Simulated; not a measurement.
# CH₃Ga (triplet): PBE, r2SCAN, PBE0, B3LYP, wB97M-V over vertical spin and charge gaps, cc-pVTZ

Aim: run CH₃Ga (triplet) with these functionals over vertical spin and charge gaps, and hold them against the top wave-function level at the same points.

Program: an electronic-structure code, Gaussian basis. Level of theory: cc-pVTZ, all electrons in the functionals. These are calculated values, not measurements.

The runs, in order: PBE, r2SCAN, PBE0, B3LYP, wB97M-V, at charge 0, triplet; charge 0, singlet; charge 0, quintet; charge 1, doublet; charge 1, quartet.

7 further runs of the same task are left out: 1 for a known fault of the program, 6 set aside as unsound or not needed.

## (1) The system

The geometry is a PBE0/def2-TZVP stationary point (not a proven minimum). No spin-orbit coupling is included. The filled d shell of Ga may be among the frozen orbitals whatever the setting's name suggests; the logs give the count.

5 atoms, charge 0, spin multiplicity 3.

Atoms are counted from 1 here; the program's logs count them from 0.

Bond lengths: C1–Ga2 1.914 Å, C1–H3 1.085 Å, Ga2–H4 1.568 Å, Ga2–H5 1.562 Å. Angles: Ga2–C1–H3 154.1°, C1–Ga2–H4 118.8°, C1–Ga2–H5 118.2°, H4–Ga2–H5 123.0°.

No dispersion term is added; wB97M-V holds VV10 nonlocal correlation. B3LYP takes the VWN-RPA correlation.

The geometry shown and the zero of energy belong to the point charge 0, triplet. The yardstick, UCCSDT(Q), and other wave-function levels (R restricted, U unrestricted, valence and pair active spaces) come from earlier runs.

## (2) PBE, charge 0, triplet

in.yaml reads:

```yaml
crystal:
  periodic: [false, false, false]
  atoms:
    - {symbol: C, position_ang: [0.000000, -0.088918, 1.623428]}
    - {symbol: Ga, position_ang: [0.000000, 0.009148, -0.287682]}
    - {symbol: H, position_ang: [0.000000, 0.334283, 2.622499]}
    - {symbol: H, position_ang: [0.000000, 1.420032, -0.970828]}
    - {symbol: H, position_ang: [0.000000, -1.327540, -1.096565]}
basis:
  gaussian: {orbitals: cc-pVTZ}
magnetization: {spin_polarized: true, initial_magnetization: 2}
hamiltonian: {xc: {name: PBE}}
output: {orbitals: {seedname: orbitals}}
```

The run is started by

```sh
dft run in.yaml --threads 2 --pin off --events-out ev --progress --plain --max-ram 16896MiB --backend cuda --devices 0, --max-vram 18GiB
```

The program printed, shortened:

```text
Functional definition: PBE
  name "PBE"
  cite "Perdew, Burke & Ernzerhof, Phys. Rev. Lett. 77, 3865 (1996) doi:10.1103/PhysRevLett.77.3865"
  parent pbe
[...]
707 factors; their error is unknown
[...]
mean field -53451.35666827 eV, -1964.3011269280 hartree, gradient 2.1e-5 eV, S^2 2.007283; 0 other end points of the search recorded, 0 dependent functions left out
reference -53451.35670891 eV, -1964.3011284216 hartree; 21, 19 occupied and 94, 96 virtual orbitals, 707 factors
Total energy: -53451.35670891 eV, -1964.3011284216 hartree
```

It took 1.7 s on 1 × H100 (card shared with other runs) with 2 threads of AMD EPYC 7R13, shared host; peak host memory 0.79 GiB.

From the report: ⟨S²⟩ of the determinant 2.007 (pure triplet: 2.00).

## (3) PBE, charge 0, singlet

Edit in.yaml of step 2 so:

```diff
@@ -10,3 +10,3 @@
   gaussian: {orbitals: cc-pVTZ}
-magnetization: {spin_polarized: true, initial_magnetization: 2}
+magnetization: {spin_polarized: true, initial_magnetization: 0}
 hamiltonian: {xc: {name: PBE}}
```

The run is started by

```sh
dft run in.yaml --threads 1 --pin off --events-out ev --progress --plain --max-ram 2816MiB --backend cpu
```

The program printed, shortened:

```text
Functional definition: PBE
  name "PBE"
  cite "Perdew, Burke & Ernzerhof, Phys. Rev. Lett. 77, 3865 (1996) doi:10.1103/PhysRevLett.77.3865"
  parent pbe
[...]
707 factors; their error is unknown
[...]
mean field -53451.01952589 eV, -1964.2887371742 hartree, gradient 7.4e-6 eV, S^2 0.947675; 10 other end points of the search recorded, 0 dependent functions left out
reference -53451.01956506 eV, -1964.2887386136 hartree; 20, 20 occupied and 95, 95 virtual orbitals, 707 factors
Total energy: -53451.01956506 eV, -1964.2887386136 hartree
```

It took 17 s on 1 thread of AMD EPYC 7R13, shared host; peak memory 0.26 GiB.

From the report: ⟨S²⟩ of the determinant 0.948 (pure singlet: 0.00). The determinant is far from a pure spin state, so its energy mixes those of several spin states (harmless only where they are near-degenerate, as at dissociation).

From charge 0, triplet: +7.8 kcal/mol.

## (4) PBE, charge 0, quintet

Edit in.yaml of step 3 so:

```diff
@@ -10,3 +10,3 @@
   gaussian: {orbitals: cc-pVTZ}
-magnetization: {spin_polarized: true, initial_magnetization: 0}
+magnetization: {spin_polarized: true, initial_magnetization: 4}
 hamiltonian: {xc: {name: PBE}}
```

The run is started by

```sh
dft run in.yaml --threads 2 --pin off --events-out ev --progress --plain --max-ram 16896MiB --backend cuda --devices 0, --max-vram 18GiB
```

The program printed, shortened:

```text
Functional definition: PBE
  name "PBE"
  cite "Perdew, Burke & Ernzerhof, Phys. Rev. Lett. 77, 3865 (1996) doi:10.1103/PhysRevLett.77.3865"
  parent pbe
[...]
707 factors; their error is unknown
[...]
mean field -53445.89060718 eV, -1964.1002528880 hartree, gradient 1.2e-5 eV, S^2 6.010283; 7 other end points of the search recorded, 0 dependent functions left out
reference -53445.89065147 eV, -1964.1002545155 hartree; 22, 18 occupied and 93, 97 virtual orbitals, 707 factors
Total energy: -53445.89065147 eV, -1964.1002545155 hartree
```

Run time: 6.5 s. Hardware: 1 × H100 (card shared with other runs) with 2 threads of AMD EPYC 7R13, shared host; peak host memory 0.8 GiB.

From the report: ⟨S²⟩ of the determinant 6.010 (pure quintet: 6.00).

From charge 0, triplet: +126.1 kcal/mol.

## (5) PBE, charge 1, doublet

Edit in.yaml of step 4 so:

```diff
@@ -10,3 +10,4 @@
   gaussian: {orbitals: cc-pVTZ}
-magnetization: {spin_polarized: true, initial_magnetization: 4}
+total_charge: 1
+magnetization: {spin_polarized: true, initial_magnetization: 1}
 hamiltonian: {xc: {name: PBE}}
```

The command is unchanged.

The program printed, shortened:

```text
Functional definition: PBE
  name "PBE"
  cite "Perdew, Burke & Ernzerhof, Phys. Rev. Lett. 77, 3865 (1996) doi:10.1103/PhysRevLett.77.3865"
  parent pbe
[...]
707 factors; their error is unknown
[...]
mean field -53442.21977001 eV, -1963.9653521101 hartree, gradient 7.7e-6 eV, S^2 0.843555; 8 other end points of the search recorded, 0 dependent functions left out
reference -53442.21981072 eV, -1963.9653536064 hartree; 20, 19 occupied and 95, 96 virtual orbitals, 707 factors
Total energy: -53442.21981072 eV, -1963.9653536064 hartree
```

Run time: 2.8 s. Hardware: 1 × H100 (card shared with other runs) with 2 threads of AMD EPYC 7R13, shared host; peak host memory 0.8 GiB.

From the report: ⟨S²⟩ of the determinant 0.844 (pure doublet: 0.75).

From charge 0, triplet: +210.7 kcal/mol.

## (6) PBE, charge 1, quartet

Edit in.yaml of step 5 so:

```diff
@@ -11,3 +11,3 @@
 total_charge: 1
-magnetization: {spin_polarized: true, initial_magnetization: 1}
+magnetization: {spin_polarized: true, initial_magnetization: 3}
 hamiltonian: {xc: {name: PBE}}
```

Launched as before.

The program printed, shortened:

```text
Functional definition: PBE
  name "PBE"
  cite "Perdew, Burke & Ernzerhof, Phys. Rev. Lett. 77, 3865 (1996) doi:10.1103/PhysRevLett.77.3865"
  parent pbe
[...]
707 factors; their error is unknown
[...]
mean field -53440.42449300 eV, -1963.8993768970 hartree, gradient 1.8e-5 eV, S^2 3.762583; 3 other end points of the search recorded, 0 dependent functions left out
reference -53440.42453641 eV, -1963.8993784924 hartree; 21, 18 occupied and 94, 97 virtual orbitals, 707 factors
Total energy: -53440.42453641 eV, -1963.8993784924 hartree
```

Wall time 4.6 s (1 × H100 (card shared with other runs) with 2 threads of AMD EPYC 7R13, shared host); peak host memory 0.8 GiB.

From the report: ⟨S²⟩ of the determinant 3.763 (pure quartet: 3.75).

From charge 0, triplet: +252.1 kcal/mol.

## (7) r2SCAN, charge 0, triplet

Edit in.yaml of step 6 so:

```diff
@@ -10,5 +10,4 @@
   gaussian: {orbitals: cc-pVTZ}
-total_charge: 1
-magnetization: {spin_polarized: true, initial_magnetization: 3}
-hamiltonian: {xc: {name: PBE}}
-output: {orbitals: {seedname: orbitals}}
+magnetization: {spin_polarized: true, initial_magnetization: 2}
+hamiltonian: {xc: {name: r2SCAN}}
+output: {forces: true}
```

The command is unchanged.

The program printed:

```text
Functional definition: r2SCAN
  name "r2SCAN"
  cite "Furness, Kaplan, Ning, Perdew & Sun, J. Phys. Chem. Lett. 11, 8208 (2020) doi:10.1021/acs.jpclett.0c02405"
  cite "Furness, Kaplan, Ning, Perdew & Sun, J. Phys. Chem. Lett. 11, 9248 (2020) doi:10.1021/acs.jpclett.0c03077"
  parent r2scan
  parameter k0 = 0.174
  parameter k1 = 0.065
  parameter a1 = 4.9479
  exchange = r2scan_x(k0 = k0, k1 = k1, a1 = a1)
  correlation = r2scan_c
707 factors; their error is unknown
mean field evaluation 1: about -53456.9844 eV, gradient 2.7e1 eV
mean field evaluation 2: about -53451.8497 eV, gradient 3.9e1 eV
mean field evaluation 4: about -53460.1761 eV, gradient 1.8e0 eV
mean field evaluation 8: about -53460.1809 eV, gradient 4.0e-2 eV
mean field evaluation 16: about -53460.1809 eV, gradient 3.2e-5 eV
mean field -53460.18091366 eV, -1964.6254119650 hartree, gradient 3.4e-5 eV, S^2 2.014082; 0 other end points of the search recorded, 0 dependent functions left out
the calculation of the forces begins
reference -53460.18092904 eV, -1964.6254125299 hartree; 21, 19 occupied and 94, 96 virtual orbitals, 707 factors
Total energy: -53460.18092904 eV, -1964.6254125299 hartree
Atom 0 at     0.000000    -0.088918     1.623428 Å, force     0.000000    -0.009284    -0.084502 eV/Å
Atom 1 at     0.000000     0.009148    -0.287682 Å, force     0.000000     0.003477    -0.016210 eV/Å
Atom 2 at     0.000000     0.334283     2.622499 Å, force    -0.000000     0.006436    -0.014449 eV/Å
Atom 3 at     0.000000     1.420032    -0.970828 Å, force    -0.000000    -0.113777     0.050057 eV/Å
Atom 4 at     0.000000    -1.327540    -1.096565 Å, force    -0.000000     0.113148     0.065105 eV/Å
Dipole moment:     0.000000     0.068578     0.069872 e Å
```

Run time: 2.1 s. Hardware: 1 × H100 (card shared with other runs) with 2 threads of AMD EPYC 7R13, shared host; peak host memory 0.82 GiB.

From the report: ⟨S²⟩ of the determinant 2.014 (pure triplet: 2.00).

## (8) r2SCAN, charge 0, singlet

Edit in.yaml of step 7 so:

```diff
@@ -10,4 +10,3 @@
   gaussian: {orbitals: cc-pVTZ}
-magnetization: {spin_polarized: true, initial_magnetization: 2}
+magnetization: {spin_polarized: true, initial_magnetization: 0}
 hamiltonian: {xc: {name: r2SCAN}}
-output: {forces: true}
```

The run is started by

```sh
dft run in.yaml --threads 1 --pin off --events-out ev --progress --plain --max-ram 2816MiB --backend cpu
```

The program printed, shortened:

```text
Functional definition: r2SCAN
  name "r2SCAN"
  cite "Furness, Kaplan, Ning, Perdew & Sun, J. Phys. Chem. Lett. 11, 8208 (2020) doi:10.1021/acs.jpclett.0c02405"
  cite "Furness, Kaplan, Ning, Perdew & Sun, J. Phys. Chem. Lett. 11, 9248 (2020) doi:10.1021/acs.jpclett.0c03077"
  parent r2scan
[...]
707 factors; their error is unknown
[...]
mean field -53459.86780602 eV, -1964.6139054712 hartree, gradient 9.1e-6 eV, S^2 0.978785; 8 other end points of the search recorded, 0 dependent functions left out
reference -53459.86782120 eV, -1964.6139060292 hartree; 20, 20 occupied and 95, 95 virtual orbitals, 707 factors
Total energy: -53459.86782120 eV, -1964.6139060292 hartree
```

Run time: 35 s. Hardware: 1 thread of AMD EPYC 7R13, shared host; peak memory 0.29 GiB.

From the report: ⟨S²⟩ of the determinant 0.979 (pure singlet: 0.00). The determinant is far from a pure spin state, so its energy mixes those of several spin states (harmless only where they are near-degenerate, as at dissociation).

From charge 0, triplet: +7.2 kcal/mol.

## (9) r2SCAN, charge 0, quintet

Edit in.yaml of step 8 so:

```diff
@@ -10,3 +10,4 @@
   gaussian: {orbitals: cc-pVTZ}
-magnetization: {spin_polarized: true, initial_magnetization: 0}
+magnetization: {spin_polarized: true, initial_magnetization: 4}
 hamiltonian: {xc: {name: r2SCAN}}
+output: {forces: true}
```

The run is started by

```sh
dft run in.yaml --threads 2 --pin off --events-out ev --progress --plain --max-ram 16896MiB --backend cuda --devices 0, --max-vram 18GiB
```

The program printed:

```text
Functional definition: r2SCAN
  name "r2SCAN"
  cite "Furness, Kaplan, Ning, Perdew & Sun, J. Phys. Chem. Lett. 11, 8208 (2020) doi:10.1021/acs.jpclett.0c02405"
  cite "Furness, Kaplan, Ning, Perdew & Sun, J. Phys. Chem. Lett. 11, 9248 (2020) doi:10.1021/acs.jpclett.0c03077"
  parent r2scan
  parameter k0 = 0.174
  parameter k1 = 0.065
  parameter a1 = 4.9479
  exchange = r2scan_x(k0 = k0, k1 = k1, a1 = a1)
  correlation = r2scan_c
707 factors; their error is unknown
mean field evaluation 1: about -53451.5306 eV, gradient 2.7e1 eV
mean field evaluation 2: about -53428.4117 eV, gradient 5.3e1 eV
mean field evaluation 4: about -53454.2478 eV, gradient 7.5e0 eV
mean field evaluation 8: about -53454.6931 eV, gradient 9.1e-1 eV
mean field evaluation 16: about -53454.6887 eV, gradient 1.9e-2 eV
mean field evaluation 32: about -53453.1368 eV, gradient 4.1e-1 eV
mean field evaluation 64: about -53454.4021 eV, gradient 1.0e0 eV
mean field -53454.68866742 eV, -1964.4235756385 hartree, gradient 1.8e-5 eV, S^2 6.021522; 6 other end points of the search recorded, 0 dependent functions left out
the calculation of the forces begins
reference -53454.68868410 eV, -1964.4235762514 hartree; 22, 18 occupied and 93, 97 virtual orbitals, 707 factors
Total energy: -53454.68868410 eV, -1964.4235762514 hartree
Atom 0 at     0.000000    -0.088918     1.623428 Å, force    -0.000000    -0.899192     1.163404 eV/Å
Atom 1 at     0.000000     0.009148    -0.287682 Å, force    -0.000000     1.500906     0.969194 eV/Å
Atom 2 at     0.000000     0.334283     2.622499 Å, force     0.000000     0.191285    -0.127861 eV/Å
Atom 3 at     0.000000     1.420032    -0.970828 Å, force     0.000000    -0.084818    -1.111909 eV/Å
Atom 4 at     0.000000    -1.327540    -1.096565 Å, force     0.000000    -0.708180    -0.892828 eV/Å
Dipole moment:     0.000000    -0.077789    -0.078736 e Å
```

Run time: 8.5 s. Hardware: 1 × H100 (card shared with other runs) with 2 threads of AMD EPYC 7R13, shared host; peak host memory 0.82 GiB.

From the report: ⟨S²⟩ of the determinant 6.022 (pure quintet: 6.00).

From charge 0, triplet: +126.7 kcal/mol.

## (10) r2SCAN, charge 1, doublet

Edit in.yaml of step 9 so:

```diff
@@ -10,3 +10,4 @@
   gaussian: {orbitals: cc-pVTZ}
-magnetization: {spin_polarized: true, initial_magnetization: 4}
+total_charge: 1
+magnetization: {spin_polarized: true, initial_magnetization: 1}
 hamiltonian: {xc: {name: r2SCAN}}
```

Launched as before.

The program printed:

```text
Functional definition: r2SCAN
  name "r2SCAN"
  cite "Furness, Kaplan, Ning, Perdew & Sun, J. Phys. Chem. Lett. 11, 8208 (2020) doi:10.1021/acs.jpclett.0c02405"
  cite "Furness, Kaplan, Ning, Perdew & Sun, J. Phys. Chem. Lett. 11, 9248 (2020) doi:10.1021/acs.jpclett.0c03077"
  parent r2scan
  parameter k0 = 0.174
  parameter k1 = 0.065
  parameter a1 = 4.9479
  exchange = r2scan_x(k0 = k0, k1 = k1, a1 = a1)
  correlation = r2scan_c
707 factors; their error is unknown
mean field evaluation 1: about -53432.2530 eV, gradient 5.5e1 eV
mean field evaluation 2: about -53340.0432 eV, gradient 9.8e1 eV
mean field evaluation 4: about -53450.6620 eV, gradient 6.3e0 eV
mean field evaluation 8: about -53450.8252 eV, gradient 3.6e-1 eV
mean field evaluation 16: about -53450.8170 eV, gradient 9.4e-3 eV
mean field evaluation 32: about -53448.0383 eV, gradient 1.1e1 eV
mean field evaluation 64: about -53450.6376 eV, gradient 1.0e0 eV
mean field -53450.81699022 eV, -1964.2812941256 hartree, gradient 1.5e-5 eV, S^2 0.866628; 7 other end points of the search recorded, 0 dependent functions left out
the calculation of the forces begins
reference -53450.81700478 eV, -1964.2812946607 hartree; 20, 19 occupied and 95, 96 virtual orbitals, 707 factors
Total energy: -53450.81700478 eV, -1964.2812946607 hartree
Atom 0 at     0.000000    -0.088918     1.623428 Å, force     0.000000     1.461490    -0.464261 eV/Å
Atom 1 at     0.000000     0.009148    -0.287682 Å, force     0.000000    -1.103936    -0.555951 eV/Å
Atom 2 at     0.000000     0.334283     2.622499 Å, force    -0.000000    -0.647602     0.575316 eV/Å
Atom 3 at     0.000000     1.420032    -0.970828 Å, force    -0.000000     0.064043     0.379960 eV/Å
Atom 4 at     0.000000    -1.327540    -1.096565 Å, force    -0.000000     0.226006     0.064936 eV/Å
Dipole moment:     0.000000     0.112616     0.559092 e Å
```

It took 4.8 s on 1 × H100 (card shared with other runs) with 2 threads of AMD EPYC 7R13, shared host; peak host memory 0.82 GiB.

From the report: ⟨S²⟩ of the determinant 0.867 (pure doublet: 0.75).

From charge 0, triplet: +215.9 kcal/mol.

[end of part 1 of 3]
